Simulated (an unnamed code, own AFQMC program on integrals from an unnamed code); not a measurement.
# CrH₄ (triplet): quantum Monte Carlo beside coupled cluster at scale of all distances = 2.354, def2-SVP, part 2 of 2

unnamed code, Gaussian basis, and an in-house AFQMC program on its integrals; all values are calculated; def2-SVP, frozen cores. Earlier steps stand in the parts before.

### 12 CCSD(T) on ROHF

Contents of in.yaml:

```yaml
crystal:
  periodic: [false, false, false]
  atoms:
    - {symbol: Cr, position_ang: [0.000000, 0.000000, 0.000000]}
    - {symbol: H, position_ang: [2.165457, 2.168778, 2.162346]}
    - {symbol: H, position_ang: [-2.169235, -2.158637, 2.168698]}
    - {symbol: H, position_ang: [-2.161819, 2.162266, -2.172484]}
    - {symbol: H, position_ang: [2.165597, -2.172407, -2.158560]}
basis:
  gaussian: {orbitals: def2-SVP}
magnetization: {spin_polarized: false, initial_magnetization: 2}
correlation: {method: ccsd_t, electrons: outside_noble_gas, hamiltonian_folder: ham}
```

Launch:

```console
dft run in.yaml --threads 1 --pin off --events-out ev --progress --plain --max-ram 1843MiB
```

What it wrote:

```text
Functional definition: HF
  name "HF"
  cite "Fock, Z. Phys. 61, 126 (1930) doi:10.1007/BF01340294"
  parent pbe
  exchange = exact_x
  correlation = 0
563 factors; integrals over basis functions are off by at most 2.1e-4 eV
mean field evaluation 1: about -28357.4427 eV, gradient 7.0e1 eV
mean field evaluation 2: about -28357.4758 eV, gradient 7.0e1 eV
mean field evaluation 4: about -28212.4405 eV, gradient 2.0e2 eV
mean field evaluation 8: about -28421.0279 eV, gradient 1.7e0 eV
mean field evaluation 16: about -28427.3071 eV, gradient 3.8e0 eV
mean field evaluation 32: about -28428.1247 eV, gradient 2.3e-1 eV
mean field evaluation 64: about -28431.0101 eV, gradient 3.5e-1 eV
mean field evaluation 96: about -28418.1743 eV, gradient 9.6e0 eV
mean field evaluation 128: about -28426.8169 eV, gradient 1.4e-2 eV
mean field evaluation 160: about -28424.4610 eV, gradient 2.8e1 eV
mean field evaluation 192: about -28428.9906 eV, gradient 6.6e0 eV
mean field evaluation 224: about -28430.9613 eV, gradient 2.7e-5 eV
mean field evaluation 256: about -28431.0025 eV, gradient 2.3e-4 eV
mean field evaluation 288: about -28431.0025 eV, gradient 1.3e-3 eV
mean field evaluation 320: about -28431.0020 eV, gradient 1.6e-2 eV
mean field evaluation 352: about -28431.0009 eV, gradient 1.6e0 eV
mean field evaluation 384: about -28430.9616 eV, gradient 3.1e-1 eV
mean field evaluation 416: about -28430.9760 eV, gradient 1.4e-1 eV
mean field evaluation 448: about -28431.0021 eV, gradient 4.2e-3 eV
mean field evaluation 480: about -28431.0109 eV, gradient 3.2e-4 eV
mean field evaluation 512: about -28431.0058 eV, gradient 2.0e-2 eV
mean field evaluation 544: about -28431.0108 eV, gradient 4.4e-2 eV
mean field evaluation 576: about -28429.5610 eV, gradient 3.0e-2 eV
mean field evaluation 608: about -28429.5608 eV, gradient 1.6e-2 eV
mean field evaluation 640: about -28428.1244 eV, gradient 1.3e-2 eV
mean field evaluation 672: about -28428.1001 eV, gradient 1.4e-1 eV
mean field evaluation 704: about -28431.0067 eV, gradient 7.0e-2 eV
mean field evaluation 736: about -28431.0001 eV, gradient 1.1e-1 eV
mean field evaluation 768: about -28430.9948 eV, gradient 8.4e-2 eV
mean field evaluation 800: about -28431.0088 eV, gradient 3.6e-1 eV
mean field evaluation 832: about -28425.2939 eV, gradient 2.4e1 eV
mean field evaluation 864: about -28429.0333 eV, gradient 6.0e0 eV
mean field evaluation 896: about -28430.9910 eV, gradient 2.0e-1 eV
mean field evaluation 928: about -28430.9515 eV, gradient 1.7e0 eV
mean field evaluation 960: about -28429.8720 eV, gradient 2.9e-1 eV
mean field evaluation 992: about -28429.6503 eV, gradient 4.0e-2 eV
mean field evaluation 1024: about -28428.2817 eV, gradient 4.0e-1 eV
mean field evaluation 1056: about -28428.2884 eV, gradient 3.5e-1 eV
mean field evaluation 1088: about -28428.2782 eV, gradient 4.2e-1 eV
mean field evaluation 1120: about -28428.1926 eV, gradient 4.8e0 eV
mean field evaluation 1152: about -28426.5773 eV, gradient 1.4e1 eV
mean field evaluation 1184: about -28427.9279 eV, gradient 5.7e0 eV
mean field evaluation 1216: about -28428.0018 eV, gradient 2.2e0 eV
mean field evaluation 1248: about -28424.6002 eV, gradient 2.3e1 eV
mean field evaluation 1280: about -28431.0101 eV, gradient 1.8e-1 eV
mean field evaluation 1312: about -28430.9569 eV, gradient 1.4e0 eV
mean field evaluation 1344: about -28431.0025 eV, gradient 5.3e-3 eV
mean field evaluation 1376: about -28428.3111 eV, gradient 7.3e-2 eV
mean field evaluation 1408: about -28430.9901 eV, gradient 6.8e-1 eV
mean field evaluation 1440: about -28429.6466 eV, gradient 4.0e-1 eV
mean field evaluation 1472: about -28429.8740 eV, gradient 1.4e-3 eV
mean field evaluation 1504: about -28429.7080 eV, gradient 2.9e0 eV
mean field evaluation 1536: about -28429.7676 eV, gradient 1.7e-2 eV
mean field evaluation 1568: about -28429.7671 eV, gradient 1.3e-1 eV
mean field evaluation 1600: about -28427.0821 eV, gradient 5.0e-1 eV
mean field evaluation 1632: about -28428.3112 eV, gradient 1.8e-2 eV
mean field evaluation 1664: about -28430.8718 eV, gradient 2.1e0 eV
mean field evaluation 1696: about -28425.2628 eV, gradient 1.1e1 eV
mean field evaluation 1728: about -28430.9613 eV, gradient 2.2e-3 eV
mean field evaluation 1760: about -28431.0018 eV, gradient 9.0e-2 eV
mean field evaluation 1792: about -28430.9613 eV, gradient 6.3e-3 eV
mean field evaluation 1824: about -28431.0109 eV, gradient 4.0e-4 eV
mean field evaluation 1856: about -28421.3023 eV, gradient 3.7e1 eV
mean field evaluation 1888: about -28428.3063 eV, gradient 5.2e-1 eV
mean field evaluation 1920: about -28428.0866 eV, gradient 5.0e0 eV
mean field evaluation 1952: about -28423.8400 eV, gradient 3.5e1 eV
mean field evaluation 1984: about -28429.7693 eV, gradient 4.0e0 eV
mean field evaluation 2016: about -28429.7676 eV, gradient 1.7e-2 eV
mean field evaluation 2048: about -28427.0425 eV, gradient 5.4e0 eV
mean field evaluation 2080: about -28426.2442 eV, gradient 8.5e0 eV
mean field evaluation 2112: about -28427.4581 eV, gradient 6.8e-2 eV
mean field evaluation 2144: about -28428.3112 eV, gradient 1.1e-2 eV
mean field evaluation 2176: about -28428.6601 eV, gradient 7.7e-2 eV
mean field evaluation 2208: about -28431.0025 eV, gradient 4.6e-3 eV
mean field evaluation 2240: about -28429.6500 eV, gradient 2.6e-1 eV
mean field evaluation 2272: about -28428.6427 eV, gradient 7.9e-1 eV
mean field evaluation 2304: about -28427.4366 eV, gradient 1.3e0 eV
mean field evaluation 2336: about -28428.6537 eV, gradient 8.2e-1 eV
mean field evaluation 2368: about -28428.3097 eV, gradient 2.1e-1 eV
mean field evaluation 2400: about -28428.4366 eV, gradient 3.9e0 eV
mean field evaluation 2432: about -28430.8698 eV, gradient 1.9e0 eV
mean field evaluation 2464: about -28430.9883 eV, gradient 7.3e-1 eV
mean field evaluation 2496: about -28429.7675 eV, gradient 7.8e-2 eV
mean field evaluation 2528: about -28427.4545 eV, gradient 9.6e-1 eV
mean field evaluation 2560: about -28427.5274 eV, gradient 5.1e0 eV
mean field evaluation 2592: about -28426.1484 eV, gradient 7.3e0 eV
mean field evaluation 2624: about -28427.4583 eV, gradient 1.3e-2 eV
mean field evaluation 2656: about -28430.7275 eV, gradient 2.5e0 eV
mean field evaluation 2688: about -28430.9608 eV, gradient 1.4e-1 eV
mean field evaluation 2720: about -28429.8740 eV, gradient 3.8e-2 eV
mean field evaluation 2752: about -28427.6234 eV, gradient 5.8e0 eV
mean field evaluation 2784: about -28427.9819 eV, gradient 4.6e0 eV
mean field evaluation 2816: about -28427.4578 eV, gradient 1.3e-1 eV
mean field evaluation 2848: about -28423.3416 eV, gradient 4.3e1 eV
mean field evaluation 2880: about -28426.8169 eV, gradient 1.3e1 eV
mean field evaluation 2912: about -28428.3260 eV, gradient 1.3e0 eV
mean field evaluation 2944: about -28428.2003 eV, gradient 1.7e0 eV
mean field evaluation 2976: about -28428.2675 eV, gradient 4.3e-1 eV
mean field evaluation 3008: about -28428.2924 eV, gradient 3.8e-1 eV
mean field evaluation 3040: about -28429.8747 eV, gradient 6.1e0 eV
mean field evaluation 3072: about -28427.8502 eV, gradient 1.6e0 eV
mean field evaluation 3104: about -28428.3090 eV, gradient 3.3e-1 eV
mean field evaluation 3136: about -28429.8573 eV, gradient 6.7e-1 eV
mean field evaluation 3168: about -28431.0020 eV, gradient 1.4e-2 eV
mean field evaluation 3200: about -28428.3047 eV, gradient 4.5e-1 eV
mean field evaluation 3232: about -28428.1558 eV, gradient 1.6e0 eV
mean field evaluation 3264: about -28428.2958 eV, gradient 3.3e-1 eV
mean field evaluation 3296: about -28427.1242 eV, gradient 9.4e0 eV
mean field evaluation 3328: about -28427.7636 eV, gradient 1.6e0 eV
mean field evaluation 3360: about -28428.3111 eV, gradient 5.8e-2 eV
mean field evaluation 3392: about -28429.0287 eV, gradient 1.3e0 eV
mean field evaluation 3424: about -28429.5609 eV, gradient 2.3e-4 eV
mean field -28431.01085856 eV, -1044.8203778209 hartree, gradient 1.3e-8 eV, S^2 2.000000; 45 other end points of the search recorded, 0 dependent functions left out
[... 9 lines left out ...]
determinant -28431.01085856 eV, -1044.8203778209 hartree, with singles and doubles -28436.25932011 eV, -1045.0132552253 hartree
determinant -28431.00251675 eV, -1044.8200712648 hartree, with singles and doubles -28436.24621639 eV, -1045.0127736723 hartree
determinant -28431.00204523 eV, -1044.8200539367 hartree, with singles and doubles -28436.24639823 eV, -1045.0127803549 hartree
determinant -28430.96134235 eV, -1044.8185581336 hartree, with singles and doubles -28436.21153405 eV, -1045.0114991199 hartree
determinant -28429.87399633 eV, -1044.7785989043 hartree, with singles and doubles -28435.48951558 eV, -1044.9849654304 hartree
determinant -28429.76762275 eV, -1044.7746897473 hartree, with singles and doubles -28435.38093070 eV, -1044.9809750097 hartree
determinant -28429.65029550 eV, -1044.7703780506 hartree, with singles and doubles -28435.27919842 eV, -1044.9772364174 hartree
determinant -28429.56094855 eV, -1044.7670946107 hartree, with singles and doubles -28435.34519214 eV, -1044.9796616417 hartree
determinant -28429.02781491 eV, -1044.7475023107 hartree, with singles and doubles -28434.16503642 eV, -1044.9362917193 hartree
determinant -28428.66038542 eV, -1044.7339995262 hartree, with singles and doubles -28436.88905645 eV, -1045.0363976090 hartree
determinant -28428.65760634 eV, -1044.7338973968 hartree, with singles and doubles -28436.86376490 eV, -1045.0354681616 hartree
determinant -28428.65323416 eV, -1044.7337367223 hartree, with singles and doubles -28436.87209642 eV, -1045.0357743391 hartree
determinant -28428.65169136 eV, -1044.7336800251 hartree, with singles and doubles -28436.87556113 eV, -1045.0359016651 hartree
determinant -28428.36046386 eV, -1044.7229776121 hartree, with singles and doubles -28435.32963246 eV, -1044.9790898341 hartree
determinant -28428.31387255 eV, -1044.7212654131 hartree, with singles and doubles -28435.24221000 eV, -1044.9758771179 hartree
determinant -28428.31119838 eV, -1044.7211671391 hartree, with singles and doubles -28435.26212349 eV, -1044.9766089253 hartree
determinant -28428.13127568 eV, -1044.7145551018 hartree, with singles and doubles -28435.49755888 eV, -1044.9852610163 hartree
determinant -28428.12438093 eV, -1044.7143017242 hartree, with singles and doubles -28435.49735109 eV, -1044.9852533803 hartree
determinant -28426.81713506 eV, -1044.6662613247 hartree, with singles and doubles -28436.49364224 eV, -1045.0218664048 hartree
determinant -28425.44289548 eV, -1044.6157589516 hartree, with no singles and doubles
determinant -28428.66038542 eV, -1044.7339995262 hartree, with no singles and doubles
determinant -28428.65760634 eV, -1044.7338973968 hartree, with no singles and doubles
determinant -28428.65323416 eV, -1044.7337367223 hartree, with no singles and doubles
determinant -28428.65169136 eV, -1044.7336800251 hartree, with no singles and doubles
determinant -28426.81713506 eV, -1044.6662613247 hartree, with no singles and doubles
unrestricted determinant -28441.28106791 eV, -1045.1978010530 hartree, S^2 5.9029
9 core orbitals not correlated: weight in the atoms' cores, before any rotation towards them, 1.000 or more for the frozen orbitals, at most 0.000 for the correlated occupied ones
[... 1 line left out ...]
second order -11.23008316 eV of doubles, -0.00540478 eV of singles
[... 299 lines left out ...]
the amplitudes didn't converge, or were refused; trying again from the screening CCSD amplitudes
[... 299 lines left out ...]
Error: not converged in 300 cycles: update norm 1.063e-5, energy change -7.805e-7 eV, smallest ratio of the change in the update to the step in singles and doubles: 8.4e-3
```

Wall time 52 s (1 thread of AMD EPYC 9R45 (Zen 5), shared host); peak memory 0.35 GiB.

The run did not converge; it gives no energy for the table.

This run also writes the integrals to the folder ham.

### 13 AFQMC on the ladder

On the UHF determinant, counted from CCSDT(Q) (a yardstick, not exact):

```
                                                             level  energy (eV)  from CCSDT(Q) (meV)  statistical error (meV)
                                                                HF  -28441.2811              +1766.6                                  
                                                               MP2  -28442.7975               +250.2                                  
                                                              CCSD  -28442.9800                +67.6                                  
                                                           CCSD(T)  -28443.0235                +24.2                                  
                                                          CCSDT(Q)  -28443.0477                  0.0                                  
               Phaseless AFQMC, CISD trial, step 0.005, 60 walkers  -28442.9017               +146.0                     17.7
Phaseless AFQMC, single-determinant trial, step 0.005, 120 walkers  -28442.9944                +53.3                     47.7
```

The functionals' totals stand on their own zeros and serve differences with other points: PBE -28464.496 eV; r2SCAN -28470.834 eV; PBE0 -28465.532 eV; B3LYP -28471.925 eV; wB97M-V -28468.103 eV; B2PLYP -28463.190 eV.

### 14 Outcome

The summary covers parts 1 to 2.

| quantity | value |
| --- | --- |
| CCSD(T) on UHF from CCSDT(Q) | +24.2 meV |
| Phaseless AFQMC, CISD trial on UHF from CCSDT(Q) | +146.0 ± 17.7 meV |
| Phaseless AFQMC, single-determinant trial on UHF from CCSDT(Q) | +53.3 ± 47.7 meV |

**Reading.** On UHF the phaseless walk with the CISD trial lies +146.0 meV from CCSDT(Q), 8 times its error bar. Error bars are statistical and leave out the constraint, the time step and what remains of the start.
